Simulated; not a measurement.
The system is HfZrCN.

```
Hf Zr N C
1.0
     1.63761    0.94547    5.36163
    -1.63761    0.94547    5.36163
     0.00000   -1.89095    5.36163
Hf Zr N C
1 1 1 1
Cartesian
  0.0000 0.0000 0.0154
  0.0000 0.0000 8.0215
  0.0000 0.0000 4.0598
  0.0000 0.0000 12.0305
```

The cell comes from a database or a generator and needn't be the stable form of this composition.

* Program: an electronic-structure code
* Task: single point
* Functional: PBEsol
* Potentials or basis: built-in PAW
* Cutoff: 420 eV (not typed: the program's choice for these potentials)
* k mesh: 9 × 9 × 9
* Occupations: fermi-dirac, width 0.05 eV
* Spin: no spin polarisation

On this cell: pressure -7.6 GPa; largest force 0.216 eV/Å; band gap on the k mesh none (metal or under the smearing width).

The same run follows on a disturbed copy (atoms moved at random, drawn with an rms of 0.05 Å):

```xyz
4
Lattice="1.6376 0.9455 5.3616 -1.6376 0.9455 5.3616 0.0000 -1.8909 5.3616" Properties=species:S:1:pos:R:3 pbc="T T T"
Hf    0.0383    0.0157    0.0617
Zr   -0.0121    0.0042    8.0201
N     0.0038   -0.0250    4.0345
C    -0.0376    0.0373   12.0296
```

Task: What does the disturbed cell give?

Result: The energy (extrapolated to zero smearing) moves by +15.3 meV/atom; pressure -6.7 GPa; largest force 1.250 eV/Å; band gap on the k mesh none (metal or under the smearing width).

Forces on the atoms (eV/Å):
```
Hf  -0.577 -0.007 -1.109
Zr  -0.090  0.079  0.463
N   -0.028  0.319  0.255
C    0.695 -0.391  0.391
```

Stress tensor (GPa, compression positive):
```
-6.78  0.63  1.13
 0.63 -7.12  0.19
 1.13  0.19 -6.16
```

Caveats: the PAW data sets come from PBE, with cores solved anew for the run's functional, which leaves a small shift of forces and pressure.

Time and hardware: of two timed runs behind this (PBEsol single point; inputs of 4 atoms), the shorter took 10 s of wall time and the longer 41 s, on one thread of Intel Xeon at 2.3 GHz. Launch command: `dft run input.yaml --threads 1 --pin off --max-ram 3584MiB --backend cpu --events-out ev --progress --plain --runs-dir out`. The hosts were shared, and the program was a development build.
